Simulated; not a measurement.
# C₂H₅GeLi (SMILES [Li][C](=C)[GeH3]): one structure at several levels

Aim: energy, forces and dipole at a structure displaced at random from a GFN2-xTB minimum, from CCSD(T) and from density functionals.

Program: an electronic-structure code, Gaussian basis. Level of theory: single points in def2-TZVPP. These are calculated values, not measurements.

Correlated methods freeze the cores. Filled d shells of the heavier atoms are correlated. The outer core shell of Li, Na, Mg and K is correlated.

### Step 1. Where the work starts

SMILES `[Li][C](=C)[GeH3]`, 9 atoms, charge 0, spin multiplicity 1.

Atoms are counted from 1 here; the program's logs count them from 0.

Bond lengths: Li1–C2 1.872 Å, C2–C3 1.289 Å, C2–Ge4 1.957 Å, C3–H5 1.068 Å, C3–H6 1.140 Å, Ge4–H7 1.548 Å, Ge4–H8 1.513 Å, Ge4–H9 1.466 Å. Angles: Li1–C2–C3 110.1°, Li1–C2–Ge4 134.7°, C3–C2–Ge4 115.2°, C2–C3–H5 123.5°, C2–C3–H6 126.6°, H5–C3–H6 109.8°, C2–Ge4–H7 117.5°, C2–Ge4–H8 113.3°, C2–Ge4–H9 111.9°, H7–Ge4–H8 102.9°, H7–Ge4–H9 109.5°, H8–Ge4–H9 100.0°.

Coordinates:

```
Li   -0.6682    1.6420   -1.9387
C    -0.0265    0.5298   -0.5763
C     1.2414    0.7059   -0.4222
Ge   -0.8418   -0.7661    0.6431
H     1.8205    1.3737   -1.0214
H     1.9222    0.1487    0.3025
H     0.1006   -1.5412    1.5956
H    -1.5854   -1.8740   -0.0703
H    -1.9410   -0.1766    1.4133
```

### Step 2. CCSD(T)/def2-TZVPP

Contents of run/in.yaml:

```yaml
crystal:
  periodic: [false, false, false]
  atoms:
    - {symbol: Li, position_ang: [-0.668200, 1.642000, -1.938700]}
    - {symbol: C, position_ang: [-0.026500, 0.529800, -0.576300]}
    - {symbol: C, position_ang: [1.241400, 0.705900, -0.422200]}
    - {symbol: Ge, position_ang: [-0.841800, -0.766100, 0.643100]}
    - {symbol: H, position_ang: [1.820500, 1.373700, -1.021400]}
    - {symbol: H, position_ang: [1.922200, 0.148700, 0.302500]}
    - {symbol: H, position_ang: [0.100600, -1.541200, 1.595600]}
    - {symbol: H, position_ang: [-1.585400, -1.874000, -0.070300]}
    - {symbol: H, position_ang: [-1.941000, -0.176600, 1.413300]}
basis:
  gaussian: {orbitals: def2-TZVPP}
correlation: {method: ccsd_t}
output: {forces: true}
```

On the command line:

```bash
$ dft run in.yaml --threads 8 --pin off --events-out ev --progress --plain --max-ram 10444MiB
```

The log of the run, shortened:

```text
Functional definition: HF
  name "HF"
  cite "Fock, Z. Phys. 61, 126 (1930) doi:10.1007/BF01340294"
  parent pbe
[...]
1229 factors; integrals over basis functions are off by at most 8.6e-4 eV
[...]
mean field -58815.16840353 eV, -2161.4175724767 hartree, gradient 4.8e-6 eV, S^2 0.000000; 0 other end points of the search recorded, 0 dependent functions left out
11 core orbitals not correlated: weight in the atoms' cores, before any rotation towards them, 1.000 or more for the frozen orbitals, at most 0.000 for the correlated occupied ones
reference -58815.16840353 eV, -2161.4175724767 hartree; 15, 15 occupied and 173, 173 virtual orbitals, 1229 factors
second order -17.23781372 eV of doubles, -0.00000000 eV of singles
cycle   1  -17.46451605 eV  change   -2.3e-1 eV  update   9.8e-2
[...]
cycle  12  -18.08989300 eV  change   -2.7e-6 eV  update   4.1e-6
perturbative correction -0.73537851 eV, -0.0270246616 hartree
[...]
working
working
working
working
Total energy: -58833.99367504 eV, -2162.1093884443 hartree
Atom 0 at    -0.668200     1.642000    -1.938700 Å, force    -0.291078     0.407108    -0.514631 eV/Å
Atom 1 at    -0.026500     0.529800    -0.576300 Å, force    -3.886563    -1.268205     0.454080 eV/Å
Atom 2 at     1.241400     0.705900    -0.422200 Å, force     4.320357    -0.717134     1.540038 eV/Å
Atom 3 at    -0.841800    -0.766100     0.643100 Å, force     0.923537    -0.344410    -0.746262 eV/Å
Atom 4 at     1.820500     1.373700    -1.021400 Å, force     0.589925     0.765579    -0.598566 eV/Å
Atom 5 at     1.922200     0.148700     0.302500 Å, force    -0.700002     0.539962    -0.575353 eV/Å
Atom 6 at     0.100600    -1.541200     1.595600 Å, force     0.135100     0.254612     0.017981 eV/Å
Atom 7 at    -1.585400    -1.874000    -0.070300 Å, force    -0.160323    -0.412924    -0.525062 eV/Å
Atom 8 at    -1.941000    -0.176600     1.413300 Å, force    -0.930954     0.775412     0.947774 eV/Å
Dipole moment:    -0.251566     0.968121    -1.078856 e Å
```

Run time: 5 min. Hardware: 8 threads of Arm Neoverse N1, shared host; peak memory 5.3 GiB.

### Step 3. PBE0-D4/def2-TZVPP

run/in.yaml, as its differences from that of step 2:

```diff
@@ -14,3 +14,3 @@
   gaussian: {orbitals: def2-TZVPP}
-correlation: {method: ccsd_t}
-output: {forces: true}
+hamiltonian: {xc: pbe0, dispersion: d4}
+output: {forces: true, orbitals: {seedname: orbitals}}
```

On the command line:

```bash
$ dft run in.yaml --threads 8 --pin off --events-out ev --progress --plain --max-ram 10444MiB
```

The log of the run, shortened:

```text
Functional definition: PBE0
  name "PBE0"
  cite "Adamo & Barone, J. Chem. Phys. 110, 6158 (1999) doi:10.1063/1.478522"
  cite "Perdew, Burke & Ernzerhof, Phys. Rev. Lett. 77, 3865 (1996) doi:10.1103/PhysRevLett.77.3865"
[... 1 set-up line as earlier in the session ...]
[...]
1201 factors; their error is unknown
[...]
mean field -58866.80069602 eV, -2163.3150242281 hartree, gradient 3.5e-5 eV, S^2 0.000000; 0 other end points of the search recorded, 0 dependent functions left out
[...]
reference -58866.80074265 eV, -2163.3150259418 hartree; 26, 26 occupied and 173, 173 virtual orbitals, 1201 factors
Total energy: -58866.94741226 eV, -2163.3204159505 hartree
Atom 0 at    -0.668200     1.642000    -1.938700 Å, force    -0.237944     0.310135    -0.396139 eV/Å
Atom 1 at    -0.026500     0.529800    -0.576300 Å, force    -3.138531    -1.118806     0.500533 eV/Å
Atom 2 at     1.241400     0.705900    -0.422200 Å, force     3.472526    -0.842653     1.443455 eV/Å
Atom 3 at    -0.841800    -0.766100     0.643100 Å, force     1.038175    -0.203982    -0.859693 eV/Å
Atom 4 at     1.820500     1.373700    -1.021400 Å, force     0.613695     0.789938    -0.619556 eV/Å
Atom 5 at     1.922200     0.148700     0.302500 Å, force    -0.686835     0.545107    -0.576805 eV/Å
Atom 6 at     0.100600    -1.541200     1.595600 Å, force     0.183530     0.196685     0.074696 eV/Å
Atom 7 at    -1.585400    -1.874000    -0.070300 Å, force    -0.219972    -0.483793    -0.560452 eV/Å
Atom 8 at    -1.941000    -0.176600     1.413300 Å, force    -1.024643     0.807369     0.993961 eV/Å
Dipole moment:    -0.247577     0.961715    -1.072398 e Å
```

It took 2.9 s on 8 threads of Arm Neoverse N1, shared host; peak memory 0.49 GiB.

### Step 4. wB97M-V/def2-TZVPP

run/in.yaml, as its differences from that of step 3:

```diff
@@ -14,3 +14,3 @@
   gaussian: {orbitals: def2-TZVPP}
-hamiltonian: {xc: pbe0, dispersion: d4}
-output: {forces: true, orbitals: {seedname: orbitals}}
+hamiltonian: {xc: {name: wB97M-V}}
+output: {forces: true}
```

On the command line:

```bash
$ dft run in.yaml --threads 8 --pin off --events-out ev --progress --plain --max-ram 10444MiB
```

The log of the run, shortened:

```text
Functional definition: wB97M-V
  name "wB97M-V"
  cite "Mardirossian & Head-Gordon, J. Chem. Phys. 144, 214110 (2016) doi:10.1063/1.4952647"
  cite "Becke, J. Chem. Phys. 107, 8554 (1997) doi:10.1063/1.475007"
  cite "Vydrov & Van Voorhis, J. Chem. Phys. 133, 244103 (2010) doi:10.1063/1.3521275"
  # Of w^i u^j: cxij and so on, Table III.
[...]
  gx(w, u) = 1 - cx + cx01*u + cx10*w
  gss(w, u) = css00 + css04*u^4 + css10*w + css20*w^2 + css43*w^4*u^3
  gos(w, u) = cos00 + cos10*w + (cos20 + cos21*u)*w^2 + (cos60 + cos61*u)*w^6
[...]
      + integral(e_c_pw_mod_opposite_spin*gos(b97_w_opposite, b97_u_opposite)) + vv10(b, c)
1186 factors; their error is unknown
306 factors; integrals over basis functions are off by at most 1.7e-5 eV
[...]
Total energy: -58872.60425353 eV, -2163.5283010330 hartree
Atom 0 at    -0.668200     1.642000    -1.938700 Å, force    -0.254605     0.356433    -0.450343 eV/Å
Atom 1 at    -0.026500     0.529800    -0.576300 Å, force    -3.073747    -1.159086     0.560389 eV/Å
Atom 2 at     1.241400     0.705900    -0.422200 Å, force     3.525124    -0.809756     1.415023 eV/Å
Atom 3 at    -0.841800    -0.766100     0.643100 Å, force     0.975222    -0.300718    -0.780439 eV/Å
Atom 4 at     1.820500     1.373700    -1.021400 Å, force     0.558709     0.730200    -0.565893 eV/Å
Atom 5 at     1.922200     0.148700     0.302500 Å, force    -0.754696     0.560634    -0.607390 eV/Å
Atom 6 at     0.100600    -1.541200     1.595600 Å, force     0.131968     0.259876     0.005234 eV/Å
Atom 7 at    -1.585400    -1.874000    -0.070300 Å, force    -0.165783    -0.411818    -0.520437 eV/Å
Atom 8 at    -1.941000    -0.176600     1.413300 Å, force    -0.942193     0.774235     0.943857 eV/Å
Dipole moment:    -0.249481     0.953423    -1.061307 e Å
```

Wall time 8.5 s (8 threads of Arm Neoverse N1, shared host); peak memory 0.66 GiB.

### Step 5. r2SCAN-D4/def2-TZVPP

run/in.yaml, as its differences from that of step 4:

```diff
@@ -14,3 +14,3 @@
   gaussian: {orbitals: def2-TZVPP}
-hamiltonian: {xc: {name: wB97M-V}}
+hamiltonian: {xc: r2scan, dispersion: d4}
 output: {forces: true}
```

On the command line:

```bash
$ dft run in.yaml --threads 8 --pin off --events-out ev --progress --plain --max-ram 10444MiB
```

The log of the run, shortened:

```text
Functional definition: r2SCAN
  name "r2SCAN"
  cite "Furness, Kaplan, Ning, Perdew & Sun, J. Phys. Chem. Lett. 11, 8208 (2020) doi:10.1021/acs.jpclett.0c02405"
  cite "Furness, Kaplan, Ning, Perdew & Sun, J. Phys. Chem. Lett. 11, 9248 (2020) doi:10.1021/acs.jpclett.0c03077"
  parent r2scan
[...]
1158 factors; their error is unknown
[...]
mean field -58875.47395719 eV, -2163.6337606972 hartree, gradient 4.0e-5 eV, S^2 0.000000; 0 other end points of the search recorded, 0 dependent functions left out
[...]
reference -58875.47397948 eV, -2163.6337615162 hartree; 26, 26 occupied and 173, 173 virtual orbitals, 1158 factors
Total energy: -58875.51490907 eV, -2163.6352656511 hartree
Atom 0 at    -0.668200     1.642000    -1.938700 Å, force    -0.239460     0.361942    -0.452503 eV/Å
Atom 1 at    -0.026500     0.529800    -0.576300 Å, force    -3.248362    -1.157238     0.509621 eV/Å
Atom 2 at     1.241400     0.705900    -0.422200 Å, force     3.496872    -0.817127     1.434030 eV/Å
Atom 3 at    -0.841800    -0.766100     0.643100 Å, force     0.980714    -0.266603    -0.788753 eV/Å
Atom 4 at     1.820500     1.373700    -1.021400 Å, force     0.640576     0.812635    -0.640785 eV/Å
Atom 5 at     1.922200     0.148700     0.302500 Å, force    -0.621287     0.519740    -0.538442 eV/Å
Atom 6 at     0.100600    -1.541200     1.595600 Å, force     0.147721     0.209554     0.055441 eV/Å
Atom 7 at    -1.585400    -1.874000    -0.070300 Å, force    -0.190924    -0.429896    -0.525023 eV/Å
Atom 8 at    -1.941000    -0.176600     1.413300 Å, force    -0.965851     0.766994     0.946414 eV/Å
Dipole moment:    -0.250197     0.978229    -1.091689 e Å
```

It took 3.5 s on 8 threads of Arm Neoverse N1, shared host; peak memory 0.29 GiB.

### Step 6. PBE-D4/def2-TZVPP

run/in.yaml, as its differences from that of step 5:

```diff
@@ -14,3 +14,3 @@
   gaussian: {orbitals: def2-TZVPP}
-hamiltonian: {xc: r2scan, dispersion: d4}
+hamiltonian: {xc: pbe, dispersion: d4}
 output: {forces: true}
```

On the command line:

```bash
$ dft run in.yaml --threads 8 --pin off --events-out ev --progress --plain --max-ram 10444MiB
```

The log of the run, shortened:

```text
Functional definition: PBE
  name "PBE"
[... 2 set-up lines as earlier in the session ...]
[...]
1158 factors; their error is unknown
[...]
mean field -58864.85497151 eV, -2163.2435201711 hartree, gradient 1.2e-5 eV, S^2 0.000000; 0 other end points of the search recorded, 0 dependent functions left out
[...]
reference -58864.85503457 eV, -2163.2435224887 hartree; 26, 26 occupied and 173, 173 virtual orbitals, 1158 factors
Total energy: -58865.02924448 eV, -2163.2499245847 hartree
Atom 0 at    -0.668200     1.642000    -1.938700 Å, force    -0.259121     0.336679    -0.430088 eV/Å
Atom 1 at    -0.026500     0.529800    -0.576300 Å, force    -3.477640    -1.062310     0.334844 eV/Å
Atom 2 at     1.241400     0.705900    -0.422200 Å, force     3.620906    -0.758811     1.438085 eV/Å
Atom 3 at    -0.841800    -0.766100     0.643100 Å, force     1.002817    -0.209429    -0.809522 eV/Å
Atom 4 at     1.820500     1.373700    -1.021400 Å, force     0.760262     0.932232    -0.748177 eV/Å
Atom 5 at     1.922200     0.148700     0.302500 Å, force    -0.495661     0.408494    -0.402038 eV/Å
Atom 6 at     0.100600    -1.541200     1.595600 Å, force     0.278348     0.095423     0.179683 eV/Å
Atom 7 at    -1.585400    -1.874000    -0.070300 Å, force    -0.299144    -0.583276    -0.608923 eV/Å
Atom 8 at    -1.941000    -0.176600     1.413300 Å, force    -1.130767     0.840999     1.046135 eV/Å
Dipole moment:    -0.233848     0.956722    -1.065699 e Å
```

Run time: 1.8 s. Hardware: 8 threads of Arm Neoverse N1, shared host; peak memory 0.26 GiB.

### Step 7. BLYP-D4/def2-TZVPP

run/in.yaml, as its differences from that of step 6:

```diff
@@ -14,3 +14,3 @@
   gaussian: {orbitals: def2-TZVPP}
-hamiltonian: {xc: pbe, dispersion: d4}
+hamiltonian: {xc: {name: BLYP}, dispersion: d4}
 output: {forces: true}
```

On the command line:

```bash
$ dft run in.yaml --threads 8 --pin off --events-out ev --progress --plain --max-ram 10444MiB
```

The log of the run, shortened:

```text
Functional definition: BLYP
  name "BLYP"
  cite "Becke, Phys. Rev. A 38, 3098 (1988) doi:10.1103/PhysRevA.38.3098"
  cite "Lee, Yang & Parr, Phys. Rev. B 37, 785 (1988) doi:10.1103/PhysRevB.37.785"
[...]
1158 factors; their error is unknown
[...]
mean field -58877.49958847 eV, -2163.7082012737 hartree, gradient 2.1e-5 eV, S^2 0.000000; 0 other end points of the search recorded, 0 dependent functions left out
[...]
reference -58877.49998776 eV, -2163.7082159472 hartree; 26, 26 occupied and 173, 173 virtual orbitals, 1158 factors
Total energy: -58877.88423381 eV, -2163.7223367291 hartree
Atom 0 at    -0.668200     1.642000    -1.938700 Å, force    -0.291455     0.363245    -0.467658 eV/Å
Atom 1 at    -0.026500     0.529800    -0.576300 Å, force    -3.332040    -0.957427     0.259532 eV/Å
Atom 2 at     1.241400     0.705900    -0.422200 Å, force     3.692970    -0.699290     1.385406 eV/Å
Atom 3 at    -0.841800    -0.766100     0.643100 Å, force     0.869954    -0.357854    -0.678477 eV/Å
Atom 4 at     1.820500     1.373700    -1.021400 Å, force     0.718792     0.868177    -0.686882 eV/Å
Atom 5 at     1.922200     0.148700     0.302500 Å, force    -0.515938     0.432419    -0.431249 eV/Å
Atom 6 at     0.100600    -1.541200     1.595600 Å, force     0.289093     0.093176     0.189766 eV/Å
Atom 7 at    -1.585400    -1.874000    -0.070300 Å, force    -0.301939    -0.590632    -0.621133 eV/Å
Atom 8 at    -1.941000    -0.176600     1.413300 Å, force    -1.129437     0.848186     1.050695 eV/Å
Dipole moment:    -0.230171     0.958829    -1.065111 e Å
```

Wall time 2 s (8 threads of Arm Neoverse N1, shared host); peak memory 0.26 GiB.

### Step 8. B97M-V/def2-TZVPP

run/in.yaml, as its differences from that of step 7:

```diff
@@ -14,3 +14,3 @@
   gaussian: {orbitals: def2-TZVPP}
-hamiltonian: {xc: {name: BLYP}, dispersion: d4}
+hamiltonian: {xc: {name: B97M-V}}
 output: {forces: true}
```

On the command line:

```bash
$ dft run in.yaml --threads 8 --pin off --events-out ev --progress --plain --max-ram 10444MiB
```

The log of the run, shortened:

```text
Functional definition: B97M-V
  name "B97M-V"
  cite "Mardirossian & Head-Gordon, J. Chem. Phys. 142, 074111 (2015) doi:10.1063/1.4907719"
[... 2 set-up lines as earlier in the session ...]
  # Of w^i u^j: cxij and so on, Table III.
[...]
  gx(w, u) = cx00 + cx01*u + cx02*u^2 + (cx10 + cx11*u)*w
  gss(w, u) = css00 + css02*u^2 + css10*w + (css32*w^3 + css42*w^4)*u^2
  gos(w, u) = cos00 + cos01*u + cos03*u^3 + cos10*w + cos32*w^3*u^2
[...]
      + integral(e_c_pw_mod_opposite_spin*gos(b97_w_opposite, b97_u_opposite)) + vv10(b, c)
1158 factors; their error is unknown
[...]
mean field -58867.58006753 eV, -2163.3436656030 hartree, gradient 8.5e-5 eV, S^2 0.000000; 0 other end points of the search recorded, 0 dependent functions left out
[...]
Total energy: -58867.58015978 eV, -2163.3436689930 hartree
Atom 0 at    -0.668200     1.642000    -1.938700 Å, force    -0.235341     0.350510    -0.439319 eV/Å
Atom 1 at    -0.026500     0.529800    -0.576300 Å, force    -3.015244    -1.137785     0.556282 eV/Å
Atom 2 at     1.241400     0.705900    -0.422200 Å, force     3.384341    -0.822983     1.394270 eV/Å
Atom 3 at    -0.841800    -0.766100     0.643100 Å, force     1.034638    -0.162379    -0.869978 eV/Å
Atom 4 at     1.820500     1.373700    -1.021400 Å, force     0.551115     0.681232    -0.516479 eV/Å
Atom 5 at     1.922200     0.148700     0.302500 Å, force    -0.696260     0.600851    -0.638939 eV/Å
Atom 6 at     0.100600    -1.541200     1.595600 Å, force     0.207016     0.179053     0.102348 eV/Å
Atom 7 at    -1.585400    -1.874000    -0.070300 Å, force    -0.225274    -0.486277    -0.567596 eV/Å
Atom 8 at    -1.941000    -0.176600     1.413300 Å, force    -1.004991     0.797777     0.979410 eV/Å
Dipole moment:    -0.248152     0.999338    -1.108268 e Å
```

Run time: 7 s. Hardware: 8 threads of Arm Neoverse N1, shared host; peak memory 0.36 GiB.

### Step 9. The levels compared

```tsv
method	RMS force component (eV/Å)	RMS error against CCSD(T) (eV/Å)	angle to CCSD(T) forces (°)	dipole (D)
CCSD(T)	1.303	reference	reference	7.07
PBE0-D4	1.126	0.230	7.0	7.02
wB97M-V	1.115	0.225	5.9	6.96
r2SCAN-D4	1.131	0.207	5.5	7.14
PBE-D4	1.182	0.203	7.6	6.97
BLYP-D4	1.160	0.208	7.1	6.97
B97M-V	1.099	0.260	7.7	7.27
```

Energy less the free neutral atoms in their ground states at the same level (atoms from separate runs):

```tsv
method	rung	energy less atoms (kJ/mol)	from CCSD(T) (kJ/mol)
PBE-D4	GGA	-2878.1	-84.4
BLYP-D4	GGA	-2828.5	-34.8
r2SCAN-D4	meta-GGA	-2853.7	-60.0
B97M-V	meta-GGA	-2880.7	-87.0
PBE0-D4	hybrid	-2841.5	-47.8
wB97M-V	range-separated hybrid	-2853.9	-60.2
Hartree-Fock	wavefunction	-2047.6	+746.1
MP2	wavefunction	-2804.3	-10.6
CCSD	wavefunction	-2750.1	+43.6
CCSD(T)	wavefunction	-2793.7	0
```

Cost and force error (times from a shared host):

```tsv
method	time	RMS force error (eV/Å)
CCSD(T)	5 min	0
PBE0-D4	2.9 s	0.230
wB97M-V	8.5 s	0.225
r2SCAN-D4	3.5 s	0.207
PBE-D4	1.8 s	0.203
BLYP-D4	2 s	0.208
B97M-V	7 s	0.260
```

### Step 10. What came out

| quantity | value |
| --- | --- |
| energy less free atoms, CCSD(T)/def2-TZVPP | -2793.7 kJ/mol |
| RMS force component | 1.099 to 1.303 eV/Å over the methods |
| RMS force error | PBE0-D4 0.230, wB97M-V 0.225, r2SCAN-D4 0.207, PBE-D4 0.203, BLYP-D4 0.208, B97M-V 0.260 eV/Å |
| HOMO and LUMO, PBE0-D4 | -5.36 and -1.19 eV |
| T1 diagnostic | 0.012 |

Against CCSD(T) the functionals' energies less atoms differ by -87.0 to -34.8 kJ/mol, PBE-D4 by -84.4 kJ/mol. A larger basis would deepen the CCSD(T) value, while the functionals are nearly converged already, so the order here is not reliable. The forces of PBE-D4 come nearest to CCSD(T), those of B97M-V are farthest. Frozen-core CCSD(T) forces in triple zeta carry basis errors of their own, and this is one geometry, so small gaps rank nothing.
